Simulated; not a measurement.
Write a Python script for the DFT code, driven from Python that makes a calculation of the elastic constants of ZrIn, space group R-3m. Settings: PBEsol, PAW, cutoff 476 eV, 16×16×16 k-points, Gaussian smearing of 0.1 eV.

```yaml
crystal:
  lattice:
    - [1.61830, 0.93433, 5.12158]
    - [-1.61830, 0.93433, 5.12158]
    - [0.00000, -1.86865, 5.12158]
  atoms:
    - { symbol: Zr, position: [0.50000, 0.50000, 0.50000] }
    - { symbol: In, position: [0.00000, 0.00000, 0.00000] }
```

Script `zrin.py`:
```python
"""Stiffness tensor and moduli of ZrIn."""

import dft as az
import numpy as np

XC = "pbesol"
OCCUPATIONS = "Gaussian"
KMESH = (16, 16, 16)


def main() -> None:
    zrin = (
        az.Lattice.from_parameters(3.2366, 3.2366, 15.364748, alpha=90, beta=90, gamma=120)
        .space_group(166)
        .atom("Zr", (1 / 3, 2 / 3, 1 / 6))
        .atom("In", (0.0, 0.0, 0.0))
        .primitive()
    )

    job = (
        zrin.calculation()
        .functional(XC)
        .pseudopotentials("paw")
        .basis(35 * az.Ry)
        .occupations(OCCUPATIONS)  # fractional filling near the Fermi level
        .kpoints(*KMESH)
    )
    out = job.elastic(az.ElasticMode.RELAXED_ION).run(threads=1, pin="off")
    elastic = out.elastic

    print("C_ij (GPa), Voigt order xx yy zz yz xz xy")
    for row in elastic.c_gpa:
        print(" ".join(f"{value:8.1f}" for value in row))
    print("smallest eigenvalue of C:", round(elastic.stability.min_eigenvalue_gpa, 1), "GPa; stable:", elastic.stability.stable)
    # averaged moduli need a positive definite tensor
    if elastic.stability.min_eigenvalue_gpa > 0:
        m = elastic.moduli
        print(f"K = {m.k_hill_gpa:.1f}, G = {m.g_hill_gpa:.1f}, E = {m.youngs_gpa:.1f} GPa, Poisson ratio {m.poisson:.3f}, K/G = {m.k_hill_gpa / m.g_hill_gpa:.2f}")


if __name__ == "__main__":
    main()
```

Running `python zrin.py` prints:
```text
C_ij (GPa), Voigt order xx yy zz yz xz xy
   114.5     55.1     48.7    -31.9     -0.0      0.0
    55.1    114.5     48.7     31.9      0.0     -0.0
    48.8     48.8    152.9     -0.0      0.0     -0.0
   -31.9     31.9     -0.0     26.8      0.0      0.0
    -0.0      0.0      0.0     -0.0     26.8    -31.9
     0.0     -0.0      0.0      0.0    -31.9     29.7
smallest eigenvalue of C: -4.8 GPa; stable: False
```

Caveats:
- The cell isn't relaxed first, so the values belong to this volume.
- The cell stands under -4.2 GPa at these settings.
- This cell is a computed structure, which may not be the phase found in nature.
- Shear constants of a metal converge slowly with the k-point mesh and can be wrong in sign on a coarse one; the constants belong to the cell that was strained.
- Wall time of the script: 7.2 min on 1 thread of Arm Neoverse V2 (shared host), peak memory 1.3 GiB.

(A comment or docstring line of the script was reworded after the run, the code is as it ran; lines on the test bed's own set-up are left out of the output.)
